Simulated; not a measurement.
**GeN+ (singlet): one geometry, many settings at distance Ge1–N2 = 5.174 Å**

What do other methods and options give for GeN+ (singlet) at this geometry, and how long do they take?

Method: the settings change from run to run; program: unnamed code, Gaussian basis.

30 further runs of the same task are left out: 6 for a known fault of the program, 22 that didn't finish, 2 set aside as unsound or not needed. Runs told in other sessions of the task aren't counted.

### 1 The system

The geometry derives from a PBE0/def2-TZVP stationary point (not a proven minimum). One bond is set to the value named and the two fragments are kept rigid. No spin-orbit coupling is included. The filled d shell of Ge may be among the frozen orbitals whatever the setting's name suggests.

2 atoms, charge 1, spin multiplicity 1.

Atoms are counted from 1 here; the program's logs count them from 0.

No contacts short enough for the rule that draws bonds.

Geometry (Å):

```xyz
2
charge 1, multiplicity 1
Ge    0.00000    0.00000    0.00000
N     0.00000    0.00000    5.17400
```

### 2 MP2 on UHF/6-31G

in.yaml reads:

```yaml
crystal:
  periodic: [false, false, false]
  atoms:
    - {symbol: Ge, position_ang: [0.000000, 0.000000, 0.000000]}
    - {symbol: N, position_ang: [0.000000, 0.000000, 5.174000]}
basis:
  gaussian: {orbitals: 6-31G}
total_charge: 1
magnetization: {spin_polarized: true, initial_magnetization: 0}
correlation: {method: mp2, electrons: outside_noble_gas}
scf: {lower_state_search: light}
output: {forces: true}
```

Run with:

```bash
> dft run in.yaml --threads 1 --pin off --events-out ev --progress --plain --max-ram 2393MiB
```

What it wrote, shortened:

```text
Functional definition: HF
  name "HF"
  cite "Fock, Z. Phys. 61, 126 (1930) doi:10.1007/BF01340294"
  parent pbe
[...]
382 factors; integrals over basis functions are off by at most 6.2e-4 eV
[...]
mean field -57933.89405747 eV, -2129.0313376081 hartree, gradient 2.9e-6 eV, S^2 2.000791; 26 other end points of the search recorded, 0 dependent functions left out
15 core orbitals not correlated: weight in the atoms' cores, before any rotation towards them, 1.000 or more for the frozen orbitals, at most 0.000 for the correlated occupied ones
reference -57933.89405747 eV, -2129.0313376081 hartree; 4, 4 occupied and 19, 19 virtual orbitals, 382 factors
second order -1.36647138 eV of doubles, -0.00000000 eV of singles
[...]
Total energy: -57935.26052885 eV, -2129.0815545052 hartree
Atom 0 at     0.000000     0.000000     0.000000 Å, force     0.000000     0.000000     0.017810 eV/Å
Atom 1 at     0.000000     0.000000     5.174000 Å, force    -0.000000     0.000000    -0.017810 eV/Å
Dipole moment:    -0.000000     0.000000    -0.905486 e Å
```

Wall time 4.7 s (1 thread of Intel Xeon 6975P-C, shared host).

From the report: ⟨S²⟩ of the determinant 2.001 (pure singlet: 0.00). The determinant of MP2 (⟨S²⟩ 2.00) is far from a pure spin state, so its energy mixes those of several spin states; that is harmless only where they are near-degenerate.

### 3 NEVPT2(10,5)/STO-3G

in.yaml reads:

```yaml
crystal:
  periodic: [false, false, false]
  atoms:
    - {symbol: Ge, position_ang: [0.000000, 0.000000, 0.000000]}
    - {symbol: N, position_ang: [0.000000, 0.000000, 5.174000]}
basis:
  gaussian: {orbitals: STO-3G}
total_charge: 1
correlation: {method: sc_nevpt2, electrons: all, active_space: {window: {electrons: 10, orbitals: 5}}}
```

Same command.

What it wrote, shortened:

```text
Functional definition: HF
  name "HF"
  cite "Fock, Z. Phys. 61, 126 (1930) doi:10.1007/BF01340294"
  parent pbe
[...]
226 factors; integrals over basis functions are off by at most 2.7e-6 eV
[...]
mean field -57274.70392988 eV, -2104.8065472344 hartree, gradient 2.2e-6 eV, S^2 0.000000; 21 other end points of the search recorded, 0 dependent functions left out; unrestricted orbitals would lower it
reference -57274.70392988 eV, -2104.8065472344 hartree; 19, 19 occupied and 4, 4 virtual orbitals, 226 factors
state -57274.70392988 eV, -2104.8065472344 hartree
state -57274.70392988 eV, -2104.8065472344 hartree; corrected -57277.92665952 eV, -2104.9249803642 hartree
WARN: 5 active orbitals are nearly empty or full. The corrections depend on them more than the energy does, and are more stable in an active space without them
Total energy: -57277.92665952 eV, -2104.9249803642 hartree
```

Run time: 4.6 s. Hardware: 1 thread of Intel Xeon 6975P-C, shared host.

From the report: 1 determinant; active occupations 2.00, 2.00, 2.00, 2.00, 2.00. The report marks this result as in doubt.

### 4 NEVPT2(16,8)/6-31G

in.yaml reads:

```yaml
crystal:
  periodic: [false, false, false]
  atoms:
    - {symbol: Ge, position_ang: [0.000000, 0.000000, 0.000000]}
    - {symbol: N, position_ang: [0.000000, 0.000000, 5.174000]}
basis:
  gaussian: {orbitals: 6-31G}
total_charge: 1
correlation: {method: sc_nevpt2, electrons: valence, active_space: {window: {electrons: 16, orbitals: 8}}}
```

Launched as before.

What it wrote, shortened:

```text
Functional definition: HF
  name "HF"
  cite "Fock, Z. Phys. 61, 126 (1930) doi:10.1007/BF01340294"
  parent pbe
[...]
382 factors; integrals over basis functions are off by at most 6.2e-4 eV
[...]
mean field -57926.89351074 eV, -2128.7740722610 hartree, gradient 3.5e-6 eV, S^2 0.000000; 28 other end points of the search recorded, 0 dependent functions left out; unrestricted orbitals would lower it
reference -57926.89351074 eV, -2128.7740722610 hartree; 19, 19 occupied and 19, 19 virtual orbitals, 382 factors
state -57926.89351074 eV, -2128.7740722610 hartree
state -57926.89351074 eV, -2128.7740722610 hartree; corrected -57933.87803327 eV, -2129.0307487297 hartree
WARN: 8 active orbitals are nearly empty or full. The corrections depend on them more than the energy does, and are more stable in an active space without them
Total energy: -57933.87803327 eV, -2129.0307487297 hartree
```

Wall time 3.6 s (1 thread of Intel Xeon 6975P-C, shared host).

From the report: 1 determinant; active occupations 2.00, 2.00, 2.00, 2.00, 2.00, 2.00, 2.00, 2.00. The report marks this result as in doubt.

### 5 BCCD(T) on RHF/6-31G

Edit in.yaml of step 4 so:

```diff
@@ -8,2 +8,4 @@
 total_charge: 1
-correlation: {method: sc_nevpt2, electrons: valence, active_space: {window: {electrons: 16, orbitals: 8}}}
+magnetization: {spin_polarized: false}
+correlation: {method: bccd_t, electrons: all}
+scf: {lower_state_search: full}
```

Launched as before.

What it wrote, shortened:

```text
Functional definition: HF
  name "HF"
  cite "Fock, Z. Phys. 61, 126 (1930) doi:10.1007/BF01340294"
  parent pbe
[...]
382 factors; integrals over basis functions are off by at most 6.2e-4 eV
[...]
mean field -57926.89351074 eV, -2128.7740722610 hartree, gradient 3.5e-6 eV, S^2 0.000000; 31 other end points of the search recorded, 0 dependent functions left out; unrestricted orbitals would lower it
[...]
determinant -57926.89351074 eV, -2128.7740722610 hartree, with singles and doubles -57937.99149515 eV, -2129.1819156655 hartree
determinant -57926.58192824 eV, -2128.7626218154 hartree, with singles and doubles -57937.95924910 eV, -2129.1807306451 hartree
determinant -57926.52890649 eV, -2128.7606733019 hartree, with singles and doubles -57937.93742004 eV, -2129.1799284421 hartree
determinant -57926.50519119 eV, -2128.7598017809 hartree, with singles and doubles -57937.84020641 eV, -2129.1763559071 hartree
[...]
determinant -57926.52890649 eV, -2128.7606733019 hartree, with singles and doubles -57939.41616377 eV, -2129.2342712719 hartree
determinant -57926.50519119 eV, -2128.7598017809 hartree, with singles and doubles -57939.35354792 eV, -2129.2319701815 hartree
determinant -57926.46025743 eV, -2128.7581504955 hartree, with singles and doubles -57939.38241489 eV, -2129.2330310231 hartree
determinant -57926.45114307 eV, -2128.7578155492 hartree, with singles and doubles -57939.35520670 eV, -2129.2320311408 hartree
unrestricted determinant -57933.89405735 eV, -2129.0313376039 hartree, S^2 2.0008
reference -57926.52890649 eV, -2128.7606733019 hartree; 19, 19 occupied and 19, 19 virtual orbitals, 382 factors
second order -13.23821320 eV of doubles, -0.00000000 eV of singles
cycle   1  -12.98192773 eV  change   -9.5e-2 eV  update   2.4e-1
[...]
cycle  20  -12.89268884 eV  change    1.5e-7 eV  update   2.3e-6
perturbative correction -0.82318686 eV, -0.0302515593 hartree
WARN: these amplitudes may be one of several solutions (largest doubles amplitude 0.95, level shift 12.62 eV)
Total energy: -57940.24478219 eV, -2129.2647224370 hartree
```

Run time: 12 s. Hardware: 1 thread of Intel Xeon 6975P-C, shared host.

From the report: correlation -13.7159 eV; largest double amplitude 0.95. The report flags that the cluster equations may have other roots.

### 6 CCSD on UHF/cc-pVDZ

in.yaml reads:

```yaml
crystal:
  periodic: [false, false, false]
  atoms:
    - {symbol: Ge, position_ang: [0.000000, 0.000000, 0.000000]}
    - {symbol: N, position_ang: [0.000000, 0.000000, 5.174000]}
basis:
  gaussian: {orbitals: cc-pVDZ}
total_charge: 1
magnetization: {spin_polarized: true, initial_magnetization: 0}
correlation: {method: ccsd, electrons: outside_noble_gas, diis_vectors: 4}
accuracy: high
scf: {lower_state_search: light}
output: {forces: true}
```

Launched as before.

What it wrote, shortened:

```text
Functional definition: HF
  name "HF"
  cite "Fock, Z. Phys. 61, 126 (1930) doi:10.1007/BF01340294"
  parent pbe
[...]
683 factors; integrals over basis functions are off by at most 4.4e-9 eV
[...]
mean field -57942.52553026 eV, -2129.3485383827 hartree, gradient 3.1e-10 eV, S^2 2.020194; 37 other end points of the search recorded, 0 dependent functions left out
determinant -57942.52553026 eV, -2129.3485383827 hartree, with singles and doubles -57946.85979004 eV, -2129.5078194916 hartree
determinant -57942.52350817 eV, -2129.3484640724 hartree, with singles and doubles -57946.83282051 eV, -2129.5068283798 hartree
determinant -57942.52349403 eV, -2129.3484635527 hartree, with singles and doubles -57946.83261128 eV, -2129.5068206907 hartree
determinant -57942.52341915 eV, -2129.3484608006 hartree, with singles and doubles -57946.83177899 eV, -2129.5067901045 hartree
[...]
determinant -57935.12739551 eV, -2129.0766619452 hartree, with singles and doubles -57942.77300043 eV, -2129.3576327438 hartree
15 core orbitals not correlated: weight in the atoms' cores, before any rotation towards them, 1.000 or more for the frozen orbitals, at most 0.000 for the correlated occupied ones
reference -57942.52553026 eV, -2129.3485383827 hartree; 4, 4 occupied and 22, 22 virtual orbitals, 683 factors
second order -2.64269424 eV of doubles, -0.00000000 eV of singles
cycle   1  -4.31763559 eV  change   -1.1e-6 eV  update   1.7e-6
[...]
cycle  58  -4.31763625 eV  change  -1.3e-10 eV  update  5.5e-11
WARN: the results are in doubt because among natural orbitals the method converges to other amplitudes
[...]
Total energy: -57946.84316651 eV, -2129.5072085881 hartree
Atom 0 at     0.000000     0.000000     0.000000 Å, force    -0.000000     0.000000     0.011610 eV/Å
Atom 1 at     0.000000     0.000000     5.174000 Å, force     0.000000    -0.000000    -0.011610 eV/Å
Dipole moment:     0.000000     0.000000    -0.903636 e Å
In doubt: among natural orbitals the method converges to other amplitudes
```

It took 21 s on 1 thread of Intel Xeon 6975P-C, shared host.

From the report: ⟨S²⟩ of the determinant 2.020 (pure singlet: 0.00); correlation -4.3176 eV; T1 0.007; largest double amplitude 0.45. The determinant of CCSD (⟨S²⟩ 2.02) is far from a pure spin state, so its energy mixes those of several spin states; that is harmless only where they are near-degenerate. The program marks this result as in doubt; its last lines say why.

### 7 CCSD(T) on RHF/aug-cc-pVDZ

in.yaml reads:

```yaml
crystal:
  periodic: [false, false, false]
  atoms:
    - {symbol: Ge, position_ang: [0.000000, 0.000000, 0.000000]}
    - {symbol: N, position_ang: [0.000000, 0.000000, 5.174000]}
basis:
  gaussian: {orbitals: aug-cc-pVDZ}
total_charge: 1
magnetization: {spin_polarized: false}
correlation: {method: ccsd_t, electrons: outside_noble_gas}
```

Same command.

What it wrote, shortened:

```text
Functional definition: HF
  name "HF"
  cite "Fock, Z. Phys. 61, 126 (1930) doi:10.1007/BF01340294"
  parent pbe
[...]
640 factors; integrals over basis functions are off by at most 2.4e-4 eV
[...]
mean field -57935.35100362 eV, -2129.0848793916 hartree, gradient 7.6e-6 eV, S^2 0.000000; 28 other end points of the search recorded, 0 dependent functions left out; unrestricted orbitals would lower it
[...]
determinant -57935.35100362 eV, -2129.0848793916 hartree, with singles and doubles -57943.11353147 eV, -2129.3701470284 hartree
determinant -57935.01144488 eV, -2129.0724008381 hartree, with singles and doubles -57943.09344466 eV, -2129.3694088521 hartree
determinant -57934.94044594 eV, -2129.0697916752 hartree, with singles and doubles -57943.08076329 eV, -2129.3689428200 hartree
determinant -57934.93052924 eV, -2129.0694272431 hartree, with singles and doubles -57942.96705849 eV, -2129.3647642458 hartree
[...]
determinant -57934.86395391 eV, -2129.0669806449 hartree, with singles and doubles -57944.31861503 eV, -2129.4144330325 hartree
determinant -57934.85649359 eV, -2129.0667064833 hartree, with singles and doubles -57944.29254827 eV, -2129.4134750966 hartree
[...]
unrestricted determinant -57942.65274345 eV, -2129.3532133812 hartree, S^2 2.0261
15 core orbitals not correlated: weight in the atoms' cores, before any rotation towards them, 1.000 or more for the frozen orbitals, at most 0.000 for the correlated occupied ones
reference -57935.01144488 eV, -2129.0724008381 hartree; 4, 4 occupied and 40, 40 virtual orbitals, 640 factors
second order -8.89982450 eV of doubles, -0.00000000 eV of singles
cycle   1  -5.65702956 eV  change    -1.7e0 eV  update   1.7e-1
[...]
cycle  27  -9.36588715 eV  change    8.1e-7 eV  update   1.5e-6
perturbative correction -1.67510458 eV, -0.0615589579 hartree
WARN: these amplitudes may be one of several solutions (largest doubles amplitude 0.91, level shift 12.01 eV)
Total energy: -57946.05243661 eV, -2129.4781498004 hartree
```

Run time: 18 s. Hardware: 1 thread of Intel Xeon 6975P-C, shared host.

From the report: correlation -11.0410 eV; T1 0.089; largest double amplitude 0.91. The report flags that the cluster equations may have other roots.

### 8 All runs side by side

 † marks a result that the program doubts.

```
                       level         correlated  functions  energy (eV)   time
            MP2 on UHF/6-31G  outside noble gas         38  -57935.2605  4.7 s
       NEVPT2(10,5)/STO-3G †                all         23  -57277.9267  4.6 s
        NEVPT2(16,8)/6-31G †            valence         38  -57933.8780  3.6 s
      BCCD(T) on RHF/6-31G †                all         38  -57940.2448   12 s
       CCSD on UHF/cc-pVDZ †  outside noble gas         41  -57946.8432   21 s
CCSD(T) on RHF/aug-cc-pVDZ †  outside noble gas         59  -57946.0524   18 s
```

### 9 Summary of results

| quantity | value |
| --- | --- |
| runs | 6 |
| quickest | NEVPT2(16,8)/6-31G †, 3.6 s |
| slowest | CCSD on UHF/cc-pVDZ †, 21 s |

**Reading.** Total energies in different bases, with other cores or another treatment of relativity can't be set against each other. «valence» and «outside noble gas» are the program's key words; the logs give how many orbitals each freezes, and for Ga to Kr the 3d shell needn't follow the word's plain sense. CCSD on UHF/cc-pVDZ † took 6 times as long as NEVPT2(16,8)/6-31G †; the jobs differ in more than the method.
